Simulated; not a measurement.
# LiHS: structure types compared

Aim: relax 2 candidate structures of LiHS by the same steps and rank them by energy.

Method: DFT PBEsol, scalar-relativistic, plane waves, PAW.

### 1 The starting structure

The structure is orthorhombic, space group Ama2 (No. 40). The conventional cell has a = 6.157 Å, b = 5.618 Å, c = 5.515 Å, α = 90.00°, β = 90.00°, γ = 90.00°. Li (site symmetry 2) is surrounded by 4 S at 2.49 to 2.51 Å and 4 H at 2.86 to 2.92 Å. Around H (site symmetry m) lie 1 S at 1.35 Å. S (site symmetry m) is surrounded by 1 H at 1.35 Å.

Coordinates:

```
CELL_PARAMETERS angstrom
6.15687 0.00000 0.00000
0.00000 2.80920 2.75739
0.00000 -2.80920 2.75739
ATOMIC_POSITIONS crystal
Li 0.50000 0.50166 0.50166
Li 0.00000 0.50166 0.50166
H 0.25000 0.13309 0.98349
H 0.75000 0.98349 0.13309
S 0.75000 0.99876 0.47534
S 0.25000 0.47534 0.99876
```

This is candidate A: structure reported for this formula (Ama2, No. 40).

### 2 Quick check of gap, pressure and forces (candidate A)

Contents of input.yaml:

```yaml
crystal:
  lattice:
    - [6.15687, 0.0, 0.0]
    - [0.0, 2.8092, 2.75739]
    - [0.0, -2.8092, 2.75739]
  atoms:
    - { symbol: Li, position: [0.5, 0.50166, 0.50166] }
    - { symbol: Li, position: [0.0, 0.50166, 0.50166] }
    - { symbol: H, position: [0.25, 0.13309, 0.98349] }
    - { symbol: H, position: [0.75, 0.98349, 0.13309] }
    - { symbol: S, position: [0.75, 0.99876, 0.47534] }
    - { symbol: S, position: [0.25, 0.47534, 0.99876] }
basis:
  ecutwfc: 420
kpoints:
  mp_grid: { grid: [4, 4, 4] }
hamiltonian:
  xc: pbesol
scf:
  occupations: { method: gaussian, width: 0.1 }
  lower_state_search: "off"
output:
  forces: true
  stress: true
  eigenvalues: true
```

On the command line:

```sh
dft run input.yaml --threads 1 --pin off --max-ram 2560MiB --backend cpu --events-out ev --progress --plain --runs-dir out
```

What it wrote (excerpt; [...] marks lines left out):

```text
[...]
SCF converged after 6 iterations
Free energy (F): -2211.682224 eV
[...]
E sigma→0 (E₀):  -2211.682224 eV
Fermi energy:    2.554455 eV
[...]
--- Forces (eV/Å), atoms counted from 1 ---
  atom   1  Li    -0.00000000     0.00000000    -0.00451331
  atom   2  Li     0.00000000    -0.00000000    -0.00451331
  atom   3  H      0.00000000    -0.21877286    -0.21948294
  atom   4  H     -0.00000000     0.21877286    -0.21948294
  atom   5  S     -0.00000000    -0.20248404     0.22395883
  atom   6  S     -0.00000000     0.20248404     0.22395883
[...]
--- Stress (GPa, compression-positive) ---
       -0.820063       0.000000       0.000000
        0.000000      -0.180004      -0.000000
        0.000000      -0.000000      -0.150300
  P = ⅓ Tr σ = -0.3835 GPa (-3.835 kbar)
--- Band table (eV; the first three rows and the last of 21) ---
  k-point 0: bands = ["-42.6921", "-42.6854", "-11.3183", "-10.9081", "-2.2813", "-2.2351", "-1.2357", "0.2518", "0.3050", "0.8900", "4.2189", "4.5810", "5.9717", "5.9982", "8.6949"]
[...]
```

Wall time 2.7 s (1 thread of Arm Neoverse V2, shared host); peak memory 0.29 GiB.

From the probe: pressure -0.4 GPa, largest force 0.31 eV/Å, gap on this mesh 3.33 eV. The gap decides the next run's mesh: 4×6×6 points and a smearing of 0.02 eV.

### 3 The relaxation (candidate A)

input.yaml: that of step 2 with these lines changed.

```diff
@@ -15,3 +15,3 @@
 kpoints:
-  mp_grid: { grid: [4, 4, 4] }
+  mp_grid: { grid: [4, 6, 6] }
 hamiltonian:
@@ -19,4 +19,3 @@
 scf:
-  occupations: { method: gaussian, width: 0.1 }
-  lower_state_search: "off"
+  occupations: { method: gaussian, width: 0.02 }
 output:
@@ -25 +24,6 @@
   eigenvalues: true
+relax:
+  adjacent_minimum: "off"
+  f_tol: 0.01
+  max_steps: 80
+  cell: { stress_tol: 0.05 }
```

On the command line:

```sh
dft run input.yaml --threads 1 --pin off --max-ram 2560MiB --backend cpu --events-out ev --progress --plain --runs-dir out
```

What it wrote:

```text
Warning: RAYON_NUM_THREADS=1 ignored (pool sized by the plan → 1); use --threads N
Engine: dft, aarch64-unknown-linux-gnu
Pseudopotentials: kind: paw
Pseudopotential: Li, paw, valence charge 3, recommended cutoff 420 eV (normal), Li.paw
Pseudopotential: H, paw, valence charge 1, recommended cutoff 420 eV (normal), H.paw
Pseudopotential: S, paw, valence charge 6, recommended cutoff 420 eV (normal), S.paw
Functional definition: PBEsol
  exchange = pbesol_x
  correlation = pbesol_c
Crystal: 6 atoms, lattice volume = 95.383 Å³
Basis set: ecut = 420 eV, 1869 PW (Γ), exchange–correlation on 90×54×54 points (8 copies of the dense FFT grid, shifted against one another)
Bands: 16, of which v1, the nominal top of the filled ones, is band 10 counted from 1 (9 counted from 0)
Symmetry: 4 space group operations
Space group: Ama2 (ITA 40), of the structure as read, at distance tolerance 4.6e-5 Å
k-points: 39 of 144 (time reversal used)
Non-local potential: Li, projectors of the file, l = 0: 3, l = 1: 2, l = 2: 1
Non-local potential: H, projectors of the file, l = 0: 2, l = 1: 1
Non-local potential: S, projectors of the file, l = 0: 2, l = 1: 2, l = 2: 2
PAW form: soft (Blöchl's): semilocal exchange-correlation on the pseudo side does not see the compensation charge
PAW frozen core: S, regenerated for the run's functional, and the local potential with it (the file was generated under x = pbe(κ = 0.804, μ = 0.2195149727645171), c = pbe(β = 0.06672455060314922))
PAW one-centre angular grid: Li, 110 points (default); XC on 64 Gauss nodes
PAW one-centre angular grid: H, 110 points (default); XC on 64 Gauss nodes
PAW one-centre angular grid: S, 110 points (default); XC on 64 Gauss nodes
Initial density: superposition of atomic densities (neutral atoms: chi_scale 0, normalization atom), corrected by the library's trained network
Initial wavefunctions: pseudopotential atomic-orbital guess
Functional: x = pbesol(κ = 0.804, μ = 0.12345679012345678), c = pbesol(β = 0.046)
SCF iter   1: F=—  HF=-2211.693983 eV  |F-HF|=—  |Δ(HF+E_count)|=         —  Δρ=3.88e-3  dr2=1.37e-2  ethr=1.77e-3  ⟨swp⟩=6.1  Hψ=3811  notcnv=0
preconditioner: auto → none  [insulator: Δε(μ)=3.322 eV  Ē_g=11.001 eV  σ=0.020 eV  W_gap=1.00  n_scr=16 (ndim 8)  ℏωp=15.2 eV  f_vac=0.015  D(μ)=0.00/eV (n_scr^D=0)  ε∞_Penn≈2.9]
SCF iter   2: F=—  HF=-2211.689962 eV  |F-HF|=—  |Δ(HF+E_count)|=   4.02e-3  Δρ=1.45e-3  dr2=1.13e-3  ethr=6.85e-5  ⟨swp⟩=2.8  Hψ=1382  notcnv=0  defer=63
SCF iter   3: F=—  HF=-2211.689944 eV  |F-HF|=—  |Δ(HF+E_count)|=   1.80e-5  Δρ=3.55e-4  dr2=1.01e-4  ethr=5.63e-6  ⟨swp⟩=2.7  Hψ=990  notcnv=0  defer=63
SCF iter   4: F=—  HF=-2211.689967 eV  |F-HF|=—  |Δ(HF+E_count)|=   2.30e-5  Δρ=6.70e-5  dr2=2.32e-6  ethr=5.05e-7  ⟨swp⟩=2.8  Hψ=968  notcnv=0  defer=63
SCF iter   5: F=—  HF=-2211.690009 eV  |F-HF|=—  |Δ(HF+E_count)|=   4.23e-5  Δρ=1.56e-5  dr2=1.25e-7  ethr=1.16e-8  ⟨swp⟩=2.8  Hψ=912  notcnv=0  defer=63
SCF iter   6: F=-2211.690010 eV  HF=-2211.690010 eV  |F-HF|=4.28e-9  |Δ(HF+E_count)|=   1.47e-7  Δρ=2.65e-6  dr2=9.52e-9  ethr=5.00e-10  ⟨swp⟩=7.7  Hψ=2777  notcnv=0
SCF 1 converged in 6 iterations: F = -2211.690010 eV  dr2 = 9.52e-9
relax step   1: F+E_penalty+E_count = -2211.69000957 eV  Δ(F+E_penalty+E_count) = +0.000e0 eV  max|allowed force component| = 2.346e-1 eV/Å  Δτ_max = 0.0000 Å  P = -0.418 GPa  Ω = 95.383 Å³  (6 SCF iters, dr2 threshold 1.00e-7 eV, accepted)
Crystal: 6 atoms, lattice volume = 92.614 Å³
Basis set: ecut = 420 eV, 1817 PW (Γ), exchange–correlation on 90×54×54 points (8 copies of the dense FFT grid, shifted against one another)
Initial density: handed on by an earlier stage of this run
Initial wavefunctions: those handed on with the density
iter 1 solved again at ethr=2.34e-5 eV; its pass at ethr=3.10e-3 eV (dr2=4.69e-3 eV) is discarded
SCF iter   1: F=—  HF=-2211.705921 eV  |F-HF|=—  |Δ(HF+E_count)|=         —  Δρ=3.16e-3  dr2=4.93e-3  ethr=2.34e-5  ⟨swp⟩=2.0  Hψ=4141  notcnv=0
preconditioner: auto → none  [insulator: Δε(μ)=3.261 eV  Ē_g=11.075 eV  σ=0.020 eV  W_gap=1.00  n_scr=16 (ndim 8)  ℏωp=15.4 eV  f_vac=0.005  D(μ)=0.00/eV (n_scr^D=0)  ε∞_Penn≈2.9]
SCF iter   2: F=—  HF=-2211.705365 eV  |F-HF|=—  |Δ(HF+E_count)|=   5.57e-4  Δρ=1.37e-3  dr2=8.39e-4  ethr=2.34e-5  ⟨swp⟩=2.9  Hψ=1125  notcnv=0
SCF iter   3: F=—  HF=-2211.705453 eV  |F-HF|=—  |Δ(HF+E_count)|=   8.83e-5  Δρ=2.99e-4  dr2=6.40e-5  ethr=4.20e-6  ⟨swp⟩=2.1  Hψ=936  notcnv=0
SCF iter   4: F=—  HF=-2211.705472 eV  |F-HF|=—  |Δ(HF+E_count)|=   1.88e-5  Δρ=6.03e-5  dr2=1.91e-6  ethr=3.20e-7  ⟨swp⟩=2.1  Hψ=865  notcnv=0
SCF iter   5: F=-2211.705473 eV  HF=-2211.705473 eV  |F-HF|=2.54e-8  |Δ(HF+E_count)|=   1.60e-6  Δρ=8.30e-6  dr2=8.43e-8  ethr=3.00e-9  ⟨swp⟩=6.6  Hψ=3225  notcnv=0
SCF 2 converged in 5 iterations: F = -2211.705473 eV  dr2 = 8.43e-8
relax step   2: F+E_penalty+E_count = -2211.70547343 eV  Δ(F+E_penalty+E_count) = -1.546e-2 eV  max|allowed force component| = 1.067e-1 eV/Å  Δτ_max = 0.0415 Å  P = -0.094 GPa  Ω = 92.614 Å³  energy of the carried Pulay correction = +7.124e-4 eV  (5 SCF iters, dr2 threshold 6.00e-7 eV, accepted)
Crystal: 6 atoms, lattice volume = 91.258 Å³
Basis set: ecut = 420 eV, 1793 PW (Γ), exchange–correlation on 90×54×54 points (8 copies of the dense FFT grid, shifted against one another)
iter 1 solved again at ethr=2.94e-6 eV; its pass at ethr=3.10e-3 eV (dr2=5.89e-4 eV) is discarded
SCF iter   1: F=—  HF=-2211.708090 eV  |F-HF|=—  |Δ(HF+E_count)|=         —  Δρ=8.75e-4  dr2=6.11e-4  ethr=2.94e-6  ⟨swp⟩=2.1  Hψ=3975  notcnv=0
preconditioner: auto → none  [insulator: Δε(μ)=3.233 eV  Ē_g=11.108 eV  σ=0.020 eV  W_gap=1.00  n_scr=16 (ndim 8)  ℏωp=15.5 eV  f_vac=0.005  D(μ)=0.00/eV (n_scr^D=0)  ε∞_Penn≈3.0]
SCF iter   2: F=—  HF=-2211.707994 eV  |F-HF|=—  |Δ(HF+E_count)|=   9.62e-5  Δρ=3.80e-4  dr2=9.33e-5  ethr=2.94e-6  ⟨swp⟩=2.4  Hψ=944  notcnv=0
SCF iter   3: F=—  HF=-2211.708041 eV  |F-HF|=—  |Δ(HF+E_count)|=   4.73e-5  Δρ=9.49e-5  dr2=5.29e-6  ethr=4.66e-7  ⟨swp⟩=2.3  Hψ=946  notcnv=0
SCF iter   4: F=-2211.708043 eV  HF=-2211.708043 eV  |F-HF|=1.79e-7  |Δ(HF+E_count)|=   1.52e-6  Δρ=1.85e-5  dr2=2.21e-7  ethr=3.00e-9  ⟨swp⟩=7.0  Hψ=3444  notcnv=0
SCF 3 converged in 4 iterations: F = -2211.708043 eV  dr2 = 2.21e-7
relax step   3: F+E_penalty+E_count = -2211.70804285 eV  Δ(F+E_penalty+E_count) = -2.569e-3 eV  max|allowed force component| = 1.366e-2 eV/Å  Δτ_max = 0.0118 Å  P = +0.041 GPa  Ω = 91.258 Å³  energy of the carried Pulay correction = +1.069e-3 eV  (4 SCF iters, dr2 threshold 6.00e-7 eV, accepted)
Crystal: 6 atoms, lattice volume = 91.320 Å³
iter 1 solved again at ethr=5.26e-8 eV; its pass at ethr=3.10e-3 eV (dr2=1.05e-5 eV) is discarded
SCF iter   1: F=—  HF=-2211.708027 eV  |F-HF|=—  |Δ(HF+E_count)|=         —  Δρ=1.48e-4  dr2=1.23e-5  ethr=5.26e-8  ⟨swp⟩=2.3  Hψ=3860  notcnv=0
preconditioner: auto → none  [insulator: Δε(μ)=3.229 eV  Ē_g=11.110 eV  σ=0.020 eV  W_gap=1.00  n_scr=16 (ndim 8)  ℏωp=15.5 eV  f_vac=0.007  D(μ)=0.00/eV (n_scr^D=0)  ε∞_Penn≈3.0]
SCF iter   2: F=—  HF=-2211.708055 eV  |F-HF|=—  |Δ(HF+E_count)|=   2.77e-5  Δρ=6.42e-5  dr2=1.98e-6  ethr=5.26e-8  ⟨swp⟩=2.8  Hψ=973  notcnv=0
SCF iter   3: F=—  HF=-2211.708055 eV  |F-HF|=—  |Δ(HF+E_count)|=   9.35e-8  Δρ=1.19e-5  dr2=1.16e-7  ethr=9.92e-9  ⟨swp⟩=2.0  Hψ=937  notcnv=0
SCF iter   4: F=-2211.708055 eV  HF=-2211.708055 eV  |F-HF|=1.43e-9  |Δ(HF+E_count)|=   1.93e-8  Δρ=2.42e-6  dr2=2.75e-9  ethr=8.08e-11  ⟨swp⟩=5.0  Hψ=2100  notcnv=0
SCF 4 converged in 4 iterations: F = -2211.708055 eV  dr2 = 2.75e-9
relax step   4: F+E_penalty+E_count = -2211.70805490 eV  Δ(F+E_penalty+E_count) = -1.205e-5 eV  max|allowed force component| = 5.972e-4 eV/Å  Δτ_max = 0.0014 Å  P = -0.003 GPa  Ω = 91.320 Å³  energy of the carried Pulay correction = +1.053e-3 eV  (4 SCF iters, dr2 threshold 1.62e-8 eV, accepted)
Initial wavefunctions: pseudopotential atomic-orbital guess (no wavefunctions were taken with the density)
iter 1 solved again at ethr=3.29e-7 eV; its pass at ethr=3.10e-3 eV (dr2=6.58e-5 eV) is discarded
SCF iter   1: F=—  HF=-2211.707120 eV  |F-HF|=—  |Δ(HF+E_count)|=         —  Δρ=6.08e-5  dr2=3.52e-7  ethr=3.29e-7  ⟨swp⟩=3.2  Hψ=5342  notcnv=0
preconditioner: auto → none  [insulator: Δε(μ)=3.230 eV  Ē_g=11.111 eV  σ=0.020 eV  W_gap=1.00  n_scr=16 (ndim 8)  ℏωp=15.5 eV  f_vac=0.007  D(μ)=0.00/eV (n_scr^D=0)  ε∞_Penn≈3.0]
SCF iter   2: F=—  HF=-2211.707153 eV  |F-HF|=—  |Δ(HF+E_count)|=   3.33e-5  Δρ=3.02e-5  dr2=7.78e-8  ethr=1.76e-9  ⟨swp⟩=2.2  Hψ=938  notcnv=0
SCF iter   3: F=—  HF=-2211.707154 eV  |F-HF|=—  |Δ(HF+E_count)|=   4.69e-7  Δρ=2.65e-6  dr2=2.03e-9  ethr=3.89e-10  ⟨swp⟩=2.3  Hψ=872  notcnv=0
SCF iter   4: F=—  HF=-2211.707154 eV  |F-HF|=—  |Δ(HF+E_count)|=   2.54e-9  Δρ=3.85e-7  dr2=6.94e-11  ethr=1.01e-11  ⟨swp⟩=2.0  Hψ=867  notcnv=0
SCF iter   5: F=-2211.707154 eV  HF=-2211.707154 eV  |F-HF|=3.64e-12  |Δ(HF+E_count)|=  3.82e-11  Δρ=1.07e-7  dr2=4.81e-12  ethr=1.00e-12  ⟨swp⟩=4.5  Hψ=1950  notcnv=0
SCF 5 converged in 5 iterations: F = -2211.707154 eV  dr2 = 4.81e-12
relax step   5: F+E_penalty+E_count = -2211.70715375 eV  Δ(F+E_penalty+E_count) = +9.012e-4 eV  max|allowed force component| = 7.922e-4 eV/Å  Δτ_max = 0.0000 Å  P = -0.010 GPa  Ω = 91.320 Å³  stress off target by 2.03e-2 GPa  SCF on the basis re-selected at this cell (its energy is not comparable with the rows above)  (5 SCF iters)
basis re-selected at this cell: Δ(F+E_penalty+E_count) = +9.012e-4 eV, ΔP = -0.007 GPa vs the last step (what re-selecting the basis moved, of the pressure what is left beyond the Pulay correction that the steps carried, after the strain that the cell walked since its last selection, with what the two solves' SCF thresholds leave and, on support functions, any second-order correction that the steps lacked; it is no measure of the basis error at this ecutwfc). This SCF's stress stands 2.03e-2 GPa from its target on what of the cell is left free (relax.cell.stress_tol is 5.00e-2 GPa) and its largest allowed force component is 7.92e-4 eV/Å (relax.f_tol is 1.00e-2 eV/Å): within both
SCF converged after 5 iterations
Free energy (F): -2211.707154 eV
Harris-Foulkes:  -2211.707154 eV  (|F-HF|=3.64e-12)
Internal energy: -2211.707154 eV  (E = F + TS)
E sigma→0 (E₀):  -2211.707154 eV
Fermi energy:    2.787625 eV
--- Per-component energies (eV) ---
  E_band       = -223.977027
  E_kinetic    = 284.399978
  E_local      = -615.201160  (includes V_loc(G=0)·N_el)
  E_nonlocal   = -5.895700
  E_hartree    = 186.418688
  E_xc         = -231.251438
  E_vxc        = -225.346060  (∫ρ·V_xc dr)
  E_paw        = -1208.747014  (= ΣΔE_a)
  E_vpaw       = -34.769233  (= ΣTr[D̂ρ^β])
  E_aug_tail   = -0.002205  (compensation charges beyond the density's cutoff)
  E_ewald      = -621.552202
  E_core_change = 0.123899  (= ΣΔE_core)
  E_smearing   = -0.000000  (= −TS)
  E_closure    = 0.000000  (closes the sum)
  Σ components = -2211.707154   (vs F -2211.707154, Δ=0.00e0)
--- Forces (eV/Å), atoms counted from 1 ---
  atom   1  Li     0.00000000     0.00000000     0.00003335
  atom   2  Li     0.00000000    -0.00000000     0.00003335
  atom   3  H      0.00000000    -0.00004192     0.00007961
  atom   4  H     -0.00000000     0.00004192     0.00007961
  atom   5  S      0.00000000    -0.00079222    -0.00011213
  atom   6  S     -0.00000000     0.00079222    -0.00011213
  max |Σ_I F_I| component: 1.65e-6 eV/Å
--- Stress (GPa, compression-positive) ---
       -0.005998       0.000000       0.000000
        0.000000      -0.020270      -0.000000
        0.000000      -0.000000      -0.003056
  P = ⅓ Tr σ = -0.0098 GPa (-0.098 kbar)
--- Band table (eV; the first three rows and the last of 39) ---
  k-point 0: bands = ["-42.3061", "-42.2985", "-11.1163", "-10.6633", "-1.8958", "-1.8617", "-1.0828", "0.5497", "0.5837", "1.1728", "4.4025", "4.7117", "6.2493", "6.3547", "9.0570", "9.0857"]
  k-point 1: bands = ["-42.3059", "-42.2984", "-11.0286", "-10.6128", "-2.5389", "-1.8381", "-0.9520", "-0.0068", "0.6173", "1.0293", "4.7232", "5.5298", "6.6192", "7.1377", "8.8060", "9.3047"]
  k-point 2: bands = ["-42.3057", "-42.2982", "-10.8398", "-10.5044", "-3.5726", "-1.7516", "-0.8922", "-0.5952", "0.6382", "0.7176", "5.0745", "6.5997", "7.9114", "8.5156", "8.5919", "9.8146"]
  k-point 38: bands = ["-42.3013", "-42.3013", "-10.2988", "-10.2988", "-3.7632", "-3.7632", "-0.8471", "-0.8471", "0.0670", "0.0670", "6.5962", "6.5962", "8.6276", "8.6276", "9.2373", "9.2373"]
--- Relaxed structure (4 steps of the walk, 4 accepted, 1 SCFs on fresh bases) ---
  F+E_penalty+E_count = -2211.70715375 eV   max|allowed force component| = 7.922e-4 eV/Å   (the final SCF, on the basis selected at the relaxed cell)
  cell:  # Å, volume = 91.3199 Å³
    - [6.104363000108676, 9.227186846387963e-18, -2.497914653730789e-32]
    - [4.2100959235574255e-18, 2.757315065112528, 2.7127433604742466]
    - [-4.2100959235574486e-18, -2.757315065112528, 2.7127433604742466]
  atoms:
    - { symbol: Li, position: [0.5, 0.5031634524861495, 0.5031634524861495] }
    - { symbol: Li, position: [-1.640964562679063e-33, 0.5031634524861495, 0.5031634524861495] }
    - { symbol: H, position: [0.25, 0.12186706203249659, 0.9908535947617643] }
    - { symbol: H, position: [0.7500000000000001, 0.9908535947617643, 0.12186706203249659] }
    - { symbol: S, position: [0.7500000000000001, 1.0011874525442495, 0.4737649856891898] }
    - { symbol: S, position: [0.25, 0.4737649856891898, 1.0011874525442495] }
```

Run time: 28 s. Hardware: 1 thread of Arm Neoverse V2, shared host; peak memory 0.34 GiB.

Relaxation path:

| step | E - E(step 1) (eV/cell) | largest force component (eV/Å) | pressure (GPa) | volume (Å³) |
| --- | --- | --- | --- | --- |
| 1 | 0.0000 | 0.2346 | -0.42 | 95.38 |
| 2 | -0.0155 | 0.1067 | -0.09 | 92.61 |
| 3 | -0.0180 | 0.0137 | 0.04 | 91.26 |
| 4 | -0.0180 | 0.0006 | 0.00 | 91.32 |
| 5 | -0.0171 | 0.0008 | -0.01 | 91.32 |

Step 1 is the start. Step 5 repeats the geometry before it on a plane-wave basis chosen anew for that cell, so its energy need not be comparable with the rows above.

Lengths and angles in the start's conventional setting:

|  | before | after | change |
| --- | --- | --- | --- |
| a (Å) | 6.157 | 6.104 | -0.9 % |
| b (Å) | 5.618 | 5.515 | -1.8 % |
| c (Å) | 5.515 | 5.425 | -1.6 % |
| volume (Å³/atom) | 15.90 | 15.22 | -4.3 % |
| shortest distance (Å) | 1.347 | 1.361 | +1.0 % |
| space group (0.01 Å) | Ama2 | Ama2 | same |

The run keeps the 4 symmetry operations of the start, so it could not have lowered the symmetry.

### 4 Variant: xc_grid 1, mp_grid.grid [6, 9, 9]

Contents of input.yaml:

```yaml
crystal:
  lattice:
    - [6.1043630001, 0.0, 0.0]
    - [0.0, 2.7573150651, 2.7127433605]
    - [0.0, -2.7573150651, 2.7127433605]
  atoms:
    - { symbol: Li, position: [0.5, 0.5031634525, 0.5031634525] }
    - { symbol: Li, position: [0.0, 0.5031634525, 0.5031634525] }
    - { symbol: H, position: [0.25, 0.121867062, 0.9908535948] }
    - { symbol: H, position: [0.75, 0.9908535948, 0.121867062] }
    - { symbol: S, position: [0.75, 1.0011874525, 0.4737649857] }
    - { symbol: S, position: [0.25, 0.4737649857, 1.0011874525] }
basis:
  ecutwfc: 420
  xc_grid: 1
kpoints:
  mp_grid: { grid: [6, 9, 9] }
hamiltonian:
  xc: pbesol
scf:
  occupations: { method: gaussian, width: 0.02 }
output:
  forces: true
  eigenvalues: true
  stress: true
```

On the command line:

```sh
dft run input.yaml --threads 1 --pin off --max-ram 2560MiB --backend cpu --events-out ev --progress --plain --runs-dir out
```

What it wrote (excerpt; [...] marks lines left out):

```text
Warning: RAYON_NUM_THREADS=1 ignored (pool sized by the plan → 1); use --threads N
[...]
[... 5 set-up lines as earlier in the session ...]
[...]
Crystal: 6 atoms, lattice volume = 91.320 Å³
Basis set: ecut = 420 eV, 1793 PW (Γ)
Bands: 16, of which v1, the nominal top of the filled ones, is band 10 counted from 1 (9 counted from 0)
[... 1 set-up line as earlier in the session ...]
Space group: Ama2 (ITA 40), of the structure as read, at distance tolerance 4.5e-5 Å
k-points: 100 of 486 (time reversal used)
[...]
SCF iter   1: F=—  HF=-2211.711940 eV  |F-HF|=—  |Δ(HF+E_count)|=         —  Δρ=4.06e-3  dr2=1.40e-2  ethr=1.77e-3  ⟨swp⟩=6.0  Hψ=9714  notcnv=0
[...]
SCF converged after 6 iterations
Free energy (F): -2211.707620 eV
[...]
E sigma→0 (E₀):  -2211.707620 eV
Fermi energy:    2.787533 eV
[...]
--- Forces (eV/Å), atoms counted from 1 ---
  atom   1  Li     0.00000000     0.00000000     0.00008332
  atom   2  Li     0.00000000     0.00000000     0.00008332
  atom   3  H      0.00000000    -0.00088710    -0.00078298
  atom   4  H      0.00000000     0.00088710    -0.00078298
  atom   5  S      0.00000000    -0.00192736     0.00095259
  atom   6  S     -0.00000000     0.00192736     0.00095259
[...]
--- Stress (GPa, compression-positive) ---
       -0.003629       0.000000       0.000000
        0.000000      -0.024871       0.000000
        0.000000       0.000000      -0.007360
  P = ⅓ Tr σ = -0.0120 GPa (-0.120 kbar)
--- Band table (eV; the first three rows and the last of 100) ---
  k-point 0: bands = ["-42.3060", "-42.2984", "-11.1165", "-10.6635", "-1.8960", "-1.8619", "-1.0829", "0.5496", "0.5836", "1.1726", "4.4024", "4.7117", "6.2493", "6.3547", "9.0570"]
[...]
```

It took 12 s on 1 thread of Arm Neoverse V2, shared host; peak memory 0.38 GiB.

```
    run     ending  energy change  pressure (GPa)  gap (eV)  force (eV/Å)  cycles  time
 step 3  converged              0             0.0      3.23          0.00       -  28 s
variant  converged  -0.1 meV/atom             0.0      3.23          0.00       6  12 s
```

Changing the numerical grids and k-point mesh hardly moves the energy: -0.1 meV/atom.

### 5 Candidate B: structure reported for this formula (Pmc2_1, No. 26)

It takes space group Pmc2_1 (No. 26, orthorhombic). The conventional cell has a = 6.149 Å, b = 3.938 Å, c = 7.834 Å, α = 90.00°, β = 90.00°, γ = 90.00°. Around Li (site symmetry 1) lie 4 S at 2.48 to 2.51 Å and 4 H at 2.85 to 2.93 Å. H (site symmetry m) has 1 S at 1.35 Å as nearest neighbours. S (site symmetry m) is surrounded by 1 H at 1.35 Å.

```cif
data_structure
_symmetry_space_group_name_H-M 'Pmc2_1'
_symmetry_Int_Tables_number 26
_cell_length_a 6.1493
_cell_length_b 3.9379
_cell_length_c 7.8337
_cell_angle_alpha 90.000
_cell_angle_beta 90.000
_cell_angle_gamma 90.000
_cell_volume 189.70
loop_
_atom_site_label
_atom_site_type_symbol
_atom_site_symmetry_multiplicity
_atom_site_Wyckoff_symbol
_atom_site_fract_x
_atom_site_fract_y
_atom_site_fract_z
_atom_site_occupancy
Li1 Li 4 c 0.25018 0.50050 0.74856 1
H1 H 2 a 0.00000 0.98587 0.43394 1
H2 H 2 b 0.50000 0.12447 0.99964 1
S1 S 2 b 0.50000 0.46666 0.99982 1
S2 S 2 a 0.00000 0.99758 0.26209 1
```

(Continued in part 2 of 2.)
